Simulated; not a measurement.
# KF: structure types compared

Aim: relax 2 candidate structures of KF by the same steps and rank them by energy.

Method: DFT PBE, scalar-relativistic, plane waves, PAW.

## Step 1: The structure to begin with

It takes space group P4/nmm (No. 129, tetragonal). Conventional cell: a = 3.926 Å, b = 3.926 Å, c = 4.960 Å, α = 90.00°, β = 90.00°, γ = 90.00°. K (site symmetry 4mm) is surrounded by 4 F at 2.28 Å. F (site symmetry -4m2) is surrounded by 4 K at 2.28 Å.

Coordinates:

```cif
data_structure
_symmetry_space_group_name_H-M 'P 1'
_symmetry_Int_Tables_number 1
_cell_length_a 3.9256
_cell_length_b 3.9256
_cell_length_c 4.9603
_cell_angle_alpha 90.000
_cell_angle_beta 90.000
_cell_angle_gamma 90.000
_cell_volume 76.44
loop_
_atom_site_label
_atom_site_type_symbol
_atom_site_fract_x
_atom_site_fract_y
_atom_site_fract_z
_atom_site_occupancy
K1 K 0.00000 0.50000 0.23510 1
K2 K 0.50000 0.00000 0.76490 1
F1 F 0.00000 0.00000 0.00000 1
F2 F 0.50000 0.50000 0.00000 1
```

This is candidate A: litharge type (P4/nmm, No. 129).

## Step 2: Probe: one point at the start (candidate A)

The input, input.yaml:

```yaml
crystal:
  lattice:
    - [3.9255572737, 0.0, 0.0]
    - [0.0, 3.9255572737, 0.0]
    - [0.0, 0.0, 4.9602829682]
  atoms:
    - { symbol: K, position: [0.0, 0.5, 0.2351] }
    - { symbol: K, position: [0.5, 0.0, 0.7649] }
    - { symbol: F, position: [0.0, 0.0, 0.0] }
    - { symbol: F, position: [0.5, 0.5, 0.0] }
basis:
  ecutwfc: 420
kpoints:
  mp_grid: { grid: [6, 6, 4] }
hamiltonian:
  xc: pbe
scf:
  occupations: { method: gaussian, width: 0.1 }
  lower_state_search: "off"
output:
  forces: true
  stress: true
  eigenvalues: true
```

On the command line:

```
$ dft run input.yaml --threads 1 --pin off --max-ram 2560MiB --backend cpu --events-out ev --progress --plain --runs-dir out
```

The log of the run, cut to the lines that bear on the results:

```text
[...]
SCF converged after 6 iterations
Free energy (F): -4695.385387 eV
[...]
E sigma→0 (E₀):  -4695.385387 eV
Fermi energy:    4.474094 eV
[...]
--- Forces (eV/Å), atoms counted from 1 ---
  atom   1  K      0.00000000     0.00000000     1.49028702
  atom   2  K      0.00000000     0.00000000    -1.49028702
  atom   3  F      0.00000000     0.00000000     0.00000000
  atom   4  F      0.00000000     0.00000000     0.00000000
[...]
--- Stress (GPa, compression-positive) ---
       18.939583       0.000000       0.000000
        0.000000      18.939583       0.000000
        0.000000       0.000000       6.566526
  P = ⅓ Tr σ = 14.8152 GPa (148.152 kbar)
--- Band table (eV; the first three rows and the last of 30) ---
  k-point 0: bands = ["-24.1366", "-23.8812", "-17.0645", "-16.7812", "-7.7876", "-7.7876", "-7.4447", "-7.3620", "-7.3541", "-7.3541", "0.9394", "1.3088", "1.3442", "1.3442", "2.3765", "2.3765", "6.5274", "10.6453", "11.5306", "13.0824"]
[...]
```

It took 2.9 s on 1 thread of Arm Neoverse V1, shared host; peak memory 0.32 GiB.

The probe gives pressure 14.8 GPa, largest force 1.49 eV/Å, gap on this mesh 4.11 eV. With stress or forces this large, a rough relaxation on a coarse mesh goes ahead of the careful one.

## Step 3: Coarse relaxation (candidate A)

input.yaml, as its differences from that of step 2:

```diff
@@ -13,3 +13,3 @@
 kpoints:
-  mp_grid: { grid: [6, 6, 4] }
+  mp_grid: { grid: [4, 4, 4] }
 hamiltonian:
@@ -23 +23,6 @@
   eigenvalues: true
+relax:
+  adjacent_minimum: "off"
+  f_tol: 0.04
+  max_steps: 70
+  cell: { stress_tol: 0.4 }
```

On the command line:

```
$ dft run input.yaml --threads 1 --pin off --max-ram 2560MiB --backend cpu --events-out ev --progress --plain --runs-dir out
```

The log of the run:

```text
Warning: RAYON_NUM_THREADS=1 ignored (pool sized by the plan → 1); use --threads N
Engine: dft, aarch64-unknown-linux-gnu
Pseudopotentials: kind: paw
Pseudopotential: K, paw, valence charge 9, recommended cutoff 420 eV (normal), K.paw
Pseudopotential: F, paw, valence charge 7, recommended cutoff 420 eV (normal), F.paw
Functional definition: PBE
  parameter kappa = 0.804
  parameter beta = 0.06672455060314922
  exchange = pbe_x(kappa = kappa, mu = beta*pi^2/3)
  correlation = pbe_c(beta = beta)
Crystal: 4 atoms, lattice volume = 76.438 Å³
Basis set: ecut = 420 eV, 1521 PW (Γ), exchange–correlation on 54×54×72 points (8 copies of the dense FFT grid, shifted against one another)
Bands: 20, of which v1, the nominal top of the filled ones, is band 16 counted from 1 (15 counted from 0)
Symmetry: 16 space group operations
Space group: P4/nmm (ITA 129), of the structure as read, at distance tolerance 4.2e-5 Å
k-points: 18 of 64
Non-local potential: K, projectors of the file, l = 0: 3, l = 1: 2, l = 2: 2
Non-local potential: F, projectors of the file, l = 0: 2, l = 1: 2, l = 2: 1
PAW form: soft (Blöchl's): semilocal exchange-correlation on the pseudo side does not see the compensation charge
PAW one-centre angular grid: K, 110 points (default); XC on 64 Gauss nodes
PAW one-centre angular grid: F, 110 points (default); XC on 64 Gauss nodes
Initial density: superposition of atomic densities (neutral atoms: chi_scale 0, normalization atom), corrected by the library's trained network
Initial wavefunctions: pseudopotential atomic-orbital guess
Functional: x = pbe(κ = 0.804, μ = 0.2195149727645171), c = pbe(β = 0.06672455060314922)
SCF iter   1: F=—  HF=-4695.387002 eV  |F-HF|=—  |Δ(HF+E_count)|=         —  Δρ=3.39e-3  dr2=5.70e-3  ethr=1.77e-3  ⟨swp⟩=6.1  Hψ=1933  notcnv=0
preconditioner: auto → Resta (q_TF=auto, 2.360 Å⁻¹)  ε∞=2.8  [insulator: Δε(μ)=4.147 eV  Ē_g=17.696 eV  σ=0.100 eV  W_gap=1.00  n_scr=18 (ndim 8)  ℏωp=24.0 eV  f_vac=0.276  D(μ)=0.00/eV (n_scr^D=0)  ε∞_Penn≈2.8]
SCF iter   2: F=—  HF=-4695.385325 eV  |F-HF|=—  |Δ(HF+E_count)|=   1.68e-3  Δρ=1.40e-3  dr2=8.06e-4  ethr=1.78e-5  ⟨swp⟩=2.0  Hψ=619  notcnv=0
SCF iter   3: F=—  HF=-4695.385235 eV  |F-HF|=—  |Δ(HF+E_count)|=   9.03e-5  Δρ=6.27e-4  dr2=2.19e-4  ethr=2.52e-6  ⟨swp⟩=2.0  Hψ=468  notcnv=0
SCF iter   4: F=—  HF=-4695.385277 eV  |F-HF|=—  |Δ(HF+E_count)|=   4.17e-5  Δρ=2.11e-4  dr2=3.20e-5  ethr=6.85e-7  ⟨swp⟩=2.1  Hψ=552  notcnv=0
SCF iter   5: F=—  HF=-4695.385253 eV  |F-HF|=—  |Δ(HF+E_count)|=   2.33e-5  Δρ=3.17e-5  dr2=1.31e-6  ethr=1.00e-7  ⟨swp⟩=2.2  Hψ=538  notcnv=0
SCF iter   6: F=-4695.385255 eV  HF=-4695.385255 eV  |F-HF|=3.87e-8  |Δ(HF+E_count)|=   1.43e-6  Δρ=4.85e-6  dr2=2.50e-8  ethr=3.13e-10  ⟨swp⟩=3.6  Hψ=1671  notcnv=0
SCF 1 converged in 6 iterations: F = -4695.385255 eV  dr2 = 2.50e-8
relax step   1: F+E_penalty+E_count = -4695.38525483 eV  Δ(F+E_penalty+E_count) = +0.000e0 eV  max|allowed force component| = 1.490e0 eV/Å  Δτ_max = 0.0000 Å  P = +14.814 GPa  Ω = 76.438 Å³  (6 SCF iters, dr2 threshold 1.00e-7 eV, accepted)
Crystal: 4 atoms, lattice volume = 84.162 Å³
Basis set: ecut = 420 eV, 1649 PW (Γ), exchange–correlation on 54×54×72 points (8 copies of the dense FFT grid, shifted against one another)
Initial density: handed on by an earlier stage of this run
Initial wavefunctions: those handed on with the density
iter 1 solved again at ethr=1.40e-4 eV; its pass at ethr=3.10e-3 eV (dr2=4.47e-2 eV) is discarded
SCF iter   1: F=—  HF=-4696.128118 eV  |F-HF|=—  |Δ(HF+E_count)|=         —  Δρ=6.77e-3  dr2=4.46e-2  ethr=1.40e-4  ⟨swp⟩=1.0  Hψ=2386  notcnv=0
preconditioner: auto → Resta (q_TF=auto, 2.322 Å⁻¹)  ε∞=2.7  [insulator: Δε(μ)=4.059 eV  Ē_g=17.436 eV  σ=0.100 eV  W_gap=1.00  n_scr=18 (ndim 8)  ℏωp=22.9 eV  f_vac=0.294  D(μ)=0.00/eV (n_scr^D=0)  ε∞_Penn≈2.7]
SCF iter   2: F=—  HF=-4696.111950 eV  |F-HF|=—  |Δ(HF+E_count)|=   1.62e-2  Δρ=3.66e-3  dr2=1.03e-2  ethr=1.39e-4  ⟨swp⟩=2.2  Hψ=614  notcnv=0
SCF iter   3: F=—  HF=-4696.108452 eV  |F-HF|=—  |Δ(HF+E_count)|=   3.50e-3  Δρ=1.41e-3  dr2=1.38e-3  ethr=3.22e-5  ⟨swp⟩=2.1  Hψ=583  notcnv=0
SCF iter   4: F=—  HF=-4696.108317 eV  |F-HF|=—  |Δ(HF+E_count)|=   1.35e-4  Δρ=6.39e-4  dr2=2.52e-4  ethr=4.30e-6  ⟨swp⟩=2.0  Hψ=601  notcnv=0
SCF iter   5: F=—  HF=-4696.108330 eV  |F-HF|=—  |Δ(HF+E_count)|=   1.31e-5  Δρ=1.47e-4  dr2=1.92e-5  ethr=7.88e-7  ⟨swp⟩=2.0  Hψ=468  notcnv=0
SCF iter   6: F=—  HF=-4696.108350 eV  |F-HF|=—  |Δ(HF+E_count)|=   1.96e-5  Δρ=2.36e-5  dr2=6.39e-7  ethr=6.01e-8  ⟨swp⟩=2.5  Hψ=589  notcnv=0
SCF iter   7: F=-4696.108351 eV  HF=-4696.108351 eV  |F-HF|=6.23e-8  |Δ(HF+E_count)|=   1.13e-6  Δρ=4.78e-6  dr2=1.92e-8  ethr=1.25e-9  ⟨swp⟩=6.0  Hψ=1658  notcnv=0
SCF 2 converged in 7 iterations: F = -4696.108351 eV  dr2 = 1.92e-8
relax step   2: F+E_penalty+E_count = -4696.10835078 eV  Δ(F+E_penalty+E_count) = -7.231e-1 eV  max|allowed force component| = 3.420e-1 eV/Å  Δτ_max = 0.0455 Å  P = +6.217 GPa  Ω = 84.162 Å³  energy of the carried Pulay correction = -1.360e-2 eV  (7 SCF iters, dr2 threshold 4.00e-7 eV, accepted)
Crystal: 4 atoms, lattice volume = 90.515 Å³
Basis set: ecut = 420 eV, 1729 PW (Γ), exchange–correlation on 54×54×72 points (8 copies of the dense FFT grid, shifted against one another)
iter 1 solved again at ethr=2.98e-4 eV; its pass at ethr=3.10e-3 eV (dr2=9.52e-2 eV) is discarded
SCF iter   1: F=—  HF=-4696.461540 eV  |F-HF|=—  |Δ(HF+E_count)|=         —  Δρ=8.66e-3  dr2=9.59e-2  ethr=2.98e-4  ⟨swp⟩=1.0  Hψ=2353  notcnv=0
preconditioner: auto → Resta (q_TF=auto, 2.294 Å⁻¹)  ε∞=2.6  [insulator: Δε(μ)=4.424 eV  Ē_g=17.587 eV  σ=0.100 eV  W_gap=1.00  n_scr=18 (ndim 8)  ℏωp=22.1 eV  f_vac=0.305  D(μ)=0.00/eV (n_scr^D=0)  ε∞_Penn≈2.6]
SCF iter   2: F=—  HF=-4696.430998 eV  |F-HF|=—  |Δ(HF+E_count)|=   3.05e-2  Δρ=4.16e-3  dr2=1.32e-2  ethr=2.98e-4  ⟨swp⟩=2.0  Hψ=633  notcnv=0
SCF iter   3: F=—  HF=-4696.427116 eV  |F-HF|=—  |Δ(HF+E_count)|=   3.88e-3  Δρ=1.61e-3  dr2=2.71e-3  ethr=4.11e-5  ⟨swp⟩=2.0  Hψ=575  notcnv=0
SCF iter   4: F=—  HF=-4696.426509 eV  |F-HF|=—  |Δ(HF+E_count)|=   6.07e-4  Δρ=6.51e-4  dr2=2.90e-4  ethr=8.47e-6  ⟨swp⟩=2.0  Hψ=468  notcnv=0
SCF iter   5: F=—  HF=-4696.426493 eV  |F-HF|=—  |Δ(HF+E_count)|=   1.61e-5  Δρ=1.27e-4  dr2=1.20e-5  ethr=9.07e-7  ⟨swp⟩=2.7  Hψ=588  notcnv=0
SCF iter   6: F=-4696.426506 eV  HF=-4696.426506 eV  |F-HF|=3.81e-7  |Δ(HF+E_count)|=   1.24e-5  Δρ=1.67e-5  dr2=2.81e-7  ethr=1.25e-9  ⟨swp⟩=4.8  Hψ=1932  notcnv=0
SCF 3 converged in 6 iterations: F = -4696.426506 eV  dr2 = 2.81e-7
relax step   3: F+E_penalty+E_count = -4696.42650600 eV  Δ(F+E_penalty+E_count) = -3.182e-1 eV  max|allowed force component| = 1.054e-1 eV/Å  Δτ_max = 0.0363 Å  P = +2.177 GPa  Ω = 90.515 Å³  energy of the carried Pulay correction = -2.385e-2 eV  (6 SCF iters, dr2 threshold 4.00e-7 eV, accepted)
[... from here on, the SCF cycles and remarks between the steps are left out ...]
relax step   4: F+E_penalty+E_count = -4696.55881706 eV  Δ(F+E_penalty+E_count) = -1.323e-1 eV  max|allowed force component| = 2.651e-2 eV/Å  Δτ_max = 0.0068 Å  P = -0.458 GPa  Ω = 91.913 Å³  energy of the carried Pulay correction = -2.600e-2 eV  (6 SCF iters, dr2 threshold 4.00e-7 eV, accepted)
relax step   5: F+E_penalty+E_count = -4696.62861402 eV  Δ(F+E_penalty+E_count) = -6.980e-2 eV  max|allowed force component| = 1.081e-1 eV/Å  Δτ_max = 0.0488 Å  P = -0.306 GPa  Ω = 87.763 Å³  energy of the carried Pulay correction = -1.950e-2 eV  (6 SCF iters, dr2 threshold 4.00e-7 eV, accepted)
relax step   6: F+E_penalty+E_count = -4696.69581157 eV  Δ(F+E_penalty+E_count) = -6.720e-2 eV  max|allowed force component| = 1.760e-1 eV/Å  Δτ_max = 0.0653 Å  P = -0.191 GPa  Ω = 83.501 Å³  energy of the carried Pulay correction = -1.249e-2 eV  (6 SCF iters, dr2 threshold 4.00e-7 eV, accepted)
relax step   7: F+E_penalty+E_count = -4696.76563361 eV  Δ(F+E_penalty+E_count) = -6.982e-2 eV  max|allowed force component| = 2.368e-1 eV/Å  Δτ_max = 0.0894 Å  P = -0.009 GPa  Ω = 78.955 Å³  energy of the carried Pulay correction = -4.579e-3 eV  (6 SCF iters, dr2 threshold 4.00e-7 eV, accepted)
relax step   8: F+E_penalty+E_count = -4696.84860271 eV  Δ(F+E_penalty+E_count) = -8.297e-2 eV  max|allowed force component| = 2.398e-1 eV/Å  Δτ_max = 0.1549 Å  P = +0.189 GPa  Ω = 73.998 Å³  energy of the carried Pulay correction = +4.586e-3 eV  (7 SCF iters, dr2 threshold 4.00e-7 eV, accepted)
relax step   9: F+E_penalty+E_count = -4696.92265540 eV  Δ(F+E_penalty+E_count) = -7.405e-2 eV  max|allowed force component| = 2.168e-1 eV/Å  Δτ_max = 0.1949 Å  P = +0.420 GPa  Ω = 69.529 Å³  energy of the carried Pulay correction = +1.338e-2 eV  (7 SCF iters, dr2 threshold 4.00e-7 eV, accepted)
relax step  10: F+E_penalty+E_count = -4696.95638031 eV  Δ(F+E_penalty+E_count) = -3.372e-2 eV  max|allowed force component| = 4.480e-2 eV/Å  Δτ_max = 0.1941 Å  P = -1.300 GPa  Ω = 69.480 Å³  energy of the carried Pulay correction = +1.348e-2 eV  (6 SCF iters, dr2 threshold 4.00e-7 eV, accepted)
relax step  11: F+E_penalty+E_count = -4696.98401300 eV  Δ(F+E_penalty+E_count) = -2.763e-2 eV  max|allowed force component| = 1.215e-1 eV/Å  Δτ_max = 0.1973 Å  P = +1.120 GPa  Ω = 64.270 Å³  energy of the carried Pulay correction = +2.445e-2 eV  (6 SCF iters, dr2 threshold 4.00e-7 eV, accepted)
relax step  12: F+E_penalty+E_count = -4696.99883709 eV  Δ(F+E_penalty+E_count) = -1.482e-2 eV  max|allowed force component| = 5.236e-2 eV/Å  Δτ_max = 0.0446 Å  P = +0.385 GPa  Ω = 65.401 Å³  energy of the carried Pulay correction = +2.200e-2 eV  (6 SCF iters, dr2 threshold 4.00e-7 eV, accepted)
relax step  13: F+E_penalty+E_count = -4697.00584754 eV  Δ(F+E_penalty+E_count) = -7.010e-3 eV  max|allowed force component| = 2.379e-2 eV/Å  Δτ_max = 0.1370 Å  P = -0.275 GPa  Ω = 65.398 Å³  energy of the carried Pulay correction = +2.201e-2 eV  (6 SCF iters, dr2 threshold 4.00e-7 eV, accepted)
relax step  14: F+E_penalty+E_count = -4697.01009295 eV  Δ(F+E_penalty+E_count) = -4.245e-3 eV  max|allowed force component| = 6.641e-3 eV/Å  Δτ_max = 0.1340 Å  P = +0.334 GPa  Ω = 64.488 Å³  energy of the carried Pulay correction = +2.398e-2 eV  (6 SCF iters, dr2 threshold 4.00e-7 eV, accepted)
relax step  15: F+E_penalty+E_count = -4697.01002450 eV  Δ(F+E_penalty+E_count) = +6.845e-5 eV  max|allowed force component| = 4.845e-3 eV/Å  Δτ_max = 0.0030 Å  P = +0.080 GPa  Ω = 64.834 Å³  energy of the carried Pulay correction = +2.323e-2 eV  (4 SCF iters, dr2 threshold 4.00e-7 eV, accepted)
relax step  16: F+E_penalty+E_count = -4697.13934668 eV  Δ(F+E_penalty+E_count) = -1.293e-1 eV  max|allowed force component| = 4.843e-3 eV/Å  Δτ_max = 0.0000 Å  P = +2.536 GPa  Ω = 64.834 Å³  stress off target by 3.82e0 GPa  SCF on the basis re-selected at this cell (its energy is not comparable with the rows above)  (6 SCF iters)
relax step  17: F+E_penalty+E_count = -4697.17889435 eV  Δ(F+E_penalty+E_count) = -3.955e-2 eV  max|allowed force component| = 1.635e-3 eV/Å  Δτ_max = 0.0114 Å  P = +0.506 GPa  Ω = 67.699 Å³  energy of the carried Pulay correction = -6.134e-3 eV  (6 SCF iters, dr2 threshold 4.00e-7 eV, accepted)
relax step  18: F+E_penalty+E_count = -4697.17949800 eV  Δ(F+E_penalty+E_count) = -6.036e-4 eV  max|allowed force component| = 8.647e-4 eV/Å  Δτ_max = 0.0073 Å  P = -0.075 GPa  Ω = 68.595 Å³  energy of the carried Pulay correction = -7.995e-3 eV  (5 SCF iters, dr2 threshold 4.00e-7 eV, accepted)
Basis set: ecut = 420 eV, 1355 PW (Γ), exchange–correlation on 64×64×48 points (8 copies of the dense FFT grid, shifted against one another)
iter 1 solved again at ethr=7.86e-7 eV; its pass at ethr=3.10e-3 eV (dr2=2.52e-4 eV) is discarded
SCF iter   1: F=—  HF=-4697.193290 eV  |F-HF|=—  |Δ(HF+E_count)|=         —  Δρ=6.77e-4  dr2=4.72e-5  ethr=7.86e-7  ⟨swp⟩=2.4  Hψ=2418  notcnv=0
preconditioner: auto → Resta (q_TF=auto, 2.403 Å⁻¹)  ε∞=3.0  [insulator: Δε(μ)=6.335 eV  Ē_g=16.699 eV  σ=0.100 eV  W_gap=1.00  n_scr=18 (ndim 8)  ℏωp=23.7 eV  f_vac=0.000  D(μ)=0.00/eV (n_scr^D=0)  ε∞_Penn≈3.0]
SCF iter   2: F=—  HF=-4697.193314 eV  |F-HF|=—  |Δ(HF+E_count)|=   2.35e-5  Δρ=2.95e-4  dr2=1.42e-5  ethr=1.48e-7  ⟨swp⟩=2.0  Hψ=612  notcnv=0
SCF iter   3: F=—  HF=-4697.193343 eV  |F-HF|=—  |Δ(HF+E_count)|=   2.87e-5  Δρ=1.43e-4  dr2=1.76e-6  ethr=4.44e-8  ⟨swp⟩=2.0  Hψ=454  notcnv=0
SCF iter   4: F=—  HF=-4697.193352 eV  |F-HF|=—  |Δ(HF+E_count)|=   9.09e-6  Δρ=2.82e-6  dr2=2.03e-9  ethr=8.00e-12  ⟨swp⟩=3.1  Hψ=1652  notcnv=0
SCF iter   5: F=-4697.193352 eV  HF=-4697.193352 eV  |F-HF|=2.87e-10  |Δ(HF+E_count)|=   7.02e-9  Δρ=5.42e-7  dr2=1.79e-10  ethr=6.35e-12  ⟨swp⟩=2.0  Hψ=1280  notcnv=0
SCF 19 converged in 5 iterations: F = -4697.193352 eV  dr2 = 1.79e-10
relax step  19: F+E_penalty+E_count = -4697.19335175 eV  Δ(F+E_penalty+E_count) = -1.385e-2 eV  max|allowed force component| = 8.698e-4 eV/Å  Δτ_max = 0.0000 Å  P = +0.305 GPa  Ω = 68.595 Å³  stress off target by 3.73e-1 GPa  SCF on the basis re-selected at this cell (its energy is not comparable with the rows above)  (5 SCF iters)
basis re-selected at this cell: Δ(F+E_penalty+E_count) = -1.385e-2 eV, ΔP = +0.381 GPa vs the last step (what re-selecting the basis moved, of the pressure what is left beyond the Pulay correction that the steps carried, after the strain that the cell walked since its last selection, with what the two solves' SCF thresholds leave and, on support functions, any second-order correction that the steps lacked; it is no measure of the basis error at this ecutwfc). The dense FFT grid was sized anew with the basis: this SCF ran on 32×32×24 points, the steps before it on 30×30×24, so part of this shift can come from that change (see relax.cell in the input reference). This SCF's stress stands 3.73e-1 GPa from its target on what of the cell is left free (relax.cell.stress_tol is 4.00e-1 GPa) and its largest allowed force component is 8.70e-4 eV/Å (relax.f_tol is 4.00e-2 eV/Å): within both
SCF converged after 5 iterations
Free energy (F): -4697.193352 eV
Harris-Foulkes:  -4697.193352 eV  (|F-HF|=2.87e-10)
Internal energy: -4697.193352 eV  (E = F + TS)
E sigma→0 (E₀):  -4697.193352 eV
Fermi energy:    5.908962 eV
--- Per-component energies (eV) ---
  E_band       = -224.763157
  E_kinetic    = 923.591057
  E_local      = -2033.115061  (includes V_loc(G=0)·N_el)
  E_nonlocal   = 171.749344
  E_hartree    = 720.069008
  E_xc         = -432.745775
  E_vxc        = -537.949410  (∫ρ·V_xc dr)
  E_paw        = -1964.198244  (= ΣΔE_a)
  E_vpaw       = -189.181361  (= ΣTr[D̂ρ^β])
  E_aug_tail   = 0.004126  (compensation charges beyond the density's cutoff)
  E_ewald      = -2082.547806
  E_smearing   = -0.000000  (= −TS)
  E_closure    = 0.000000  (closes the sum)
  Σ components = -4697.193352   (vs F -4697.193352, Δ=0.00e0)
--- Forces (eV/Å), atoms counted from 1 ---
  atom   1  K      0.00000000     0.00000000     0.00086984
  atom   2  K      0.00000000     0.00000000    -0.00086984
  atom   3  F      0.00000000     0.00000000     0.00000000
  atom   4  F      0.00000000     0.00000000     0.00000000
  max |Σ_I F_I| component: 2.17e-19 eV/Å
--- Stress (GPa, compression-positive) ---
        0.373095       0.000000       0.000000
        0.000000       0.373095       0.000000
        0.000000       0.000000       0.169767
  P = ⅓ Tr σ = 0.3053 GPa (3.053 kbar)
--- Band table (eV; the first three rows and the last of 18) ---
  k-point 0: bands = ["-24.2470", "-24.0089", "-16.1650", "-16.0754", "-8.0569", "-8.0569", "-7.2717", "-7.2656", "-7.2656", "-7.0750", "2.1239", "2.1239", "2.6835", "2.6920", "2.6920", "2.7338", "9.0750", "11.0481", "11.0530", "11.2269"]
  k-point 1: bands = ["-24.1839", "-23.9605", "-16.1802", "-16.0367", "-7.9591", "-7.9591", "-7.6240", "-7.4730", "-7.2104", "-7.2104", "1.9114", "1.9114", "2.0429", "2.1761", "2.6364", "2.6364", "10.5058", "11.4870", "12.2061", "12.2926"]
  k-point 2: bands = ["-24.1193", "-23.9113", "-16.1989", "-15.9976", "-7.9467", "-7.8574", "-7.8574", "-7.8455", "-7.1540", "-7.1540", "1.5123", "1.6913", "1.6913", "1.6930", "2.5768", "2.5768", "12.0323", "12.1441", "13.1765", "13.2034"]
  k-point 17: bands = ["-24.0115", "-24.0115", "-16.0770", "-16.0770", "-8.0602", "-8.0602", "-8.0480", "-8.0480", "-7.0718", "-7.0718", "2.1227", "2.1227", "2.1260", "2.1260", "2.7418", "2.7418", "11.2476", "11.2476", "11.7482", "11.7482"]
--- Relaxed structure (17 steps of the walk, 17 accepted, 2 SCFs on fresh bases) ---
  F+E_penalty+E_count = -4697.19335175 eV   max|allowed force component| = 8.698e-4 eV/Å   (the final SCF, on the basis selected at the relaxed cell)
  cell:  # Å, volume = 68.5948 Å³
    - [4.591015244534255, -5.7117539409398424e-33, 0.0]
    - [-5.700619917663157e-33, 4.591015244534255, 0.0]
    - [0.0, 0.0, 3.254420252884671]
  atoms:
    - { symbol: K, position: [-1.3990140059440366e-35, 0.5, 0.49675906956421373] }
    - { symbol: K, position: [0.5, -3.3538006991808744e-36, 0.5032409304357863] }
    - { symbol: F, position: [1.7056472127262726e-35, -2.587217682225245e-36, -2.8414968123131597e-18] }
    - { symbol: F, position: [0.5, 0.5, -2.8414968123131597e-18] }
```

It took 41 s on 1 thread of Arm Neoverse V1, shared host; peak memory 0.32 GiB.

Relaxation path:

```
step  energy from step 1 (eV/cell)  largest force component (eV/Å)  pressure (GPa)  volume (Å³)
   1                        0.0000                          1.4903           14.81        76.44
   2                       -0.7231                          0.3421            6.22        84.16
   3                       -1.0413                          0.1054            2.18        90.51
   4                       -1.1736                          0.0265           -0.46        91.91
   5                       -1.2434                          0.1081           -0.31        87.76
   6                       -1.3106                          0.1760           -0.19        83.50
   7                       -1.3804                          0.2368           -0.01        78.95
   8                       -1.4633                          0.2398            0.19        74.00
   9                       -1.5374                          0.2168            0.42        69.53
  10                       -1.5711                          0.0448           -1.30        69.48
  11                       -1.5988                          0.1215            1.12        64.27
  12                       -1.6136                          0.0524            0.39        65.40
  13                       -1.6206                          0.0238           -0.27        65.40
  14                       -1.6248                          0.0066            0.33        64.49
  15                       -1.6248                          0.0048            0.08        64.83
  16                       -1.7541                          0.0048            2.54        64.83
  17                       -1.7936                          0.0016            0.51        67.70
  18                       -1.7942                          0.0009           -0.08        68.59
  19                       -1.8081                          0.0009            0.31        68.59
```

Step 1 is the start. Steps 16, 19 each repeat the geometry before them on a plane-wave basis chosen anew, so the energy can jump there without any move.

|  | before | after | change |
| --- | --- | --- | --- |
| a (Å) | 3.926 | 4.591 | +17.0 % |
| b (Å) | 3.926 | 4.591 | +17.0 % |
| c (Å) | 4.960 | 3.254 | -34.4 % |
| volume (Å³/atom) | 19.11 | 17.15 | -10.3 % |
| shortest distance (Å) | 2.283 | 2.808 | +23.0 % |
| space group (0.01 Å) | P4/nmm | P4/nmm | same |

The run keeps the 16 symmetry operations of the start, so it could not have lowered the symmetry.

(Continued in part 2 of 4.)
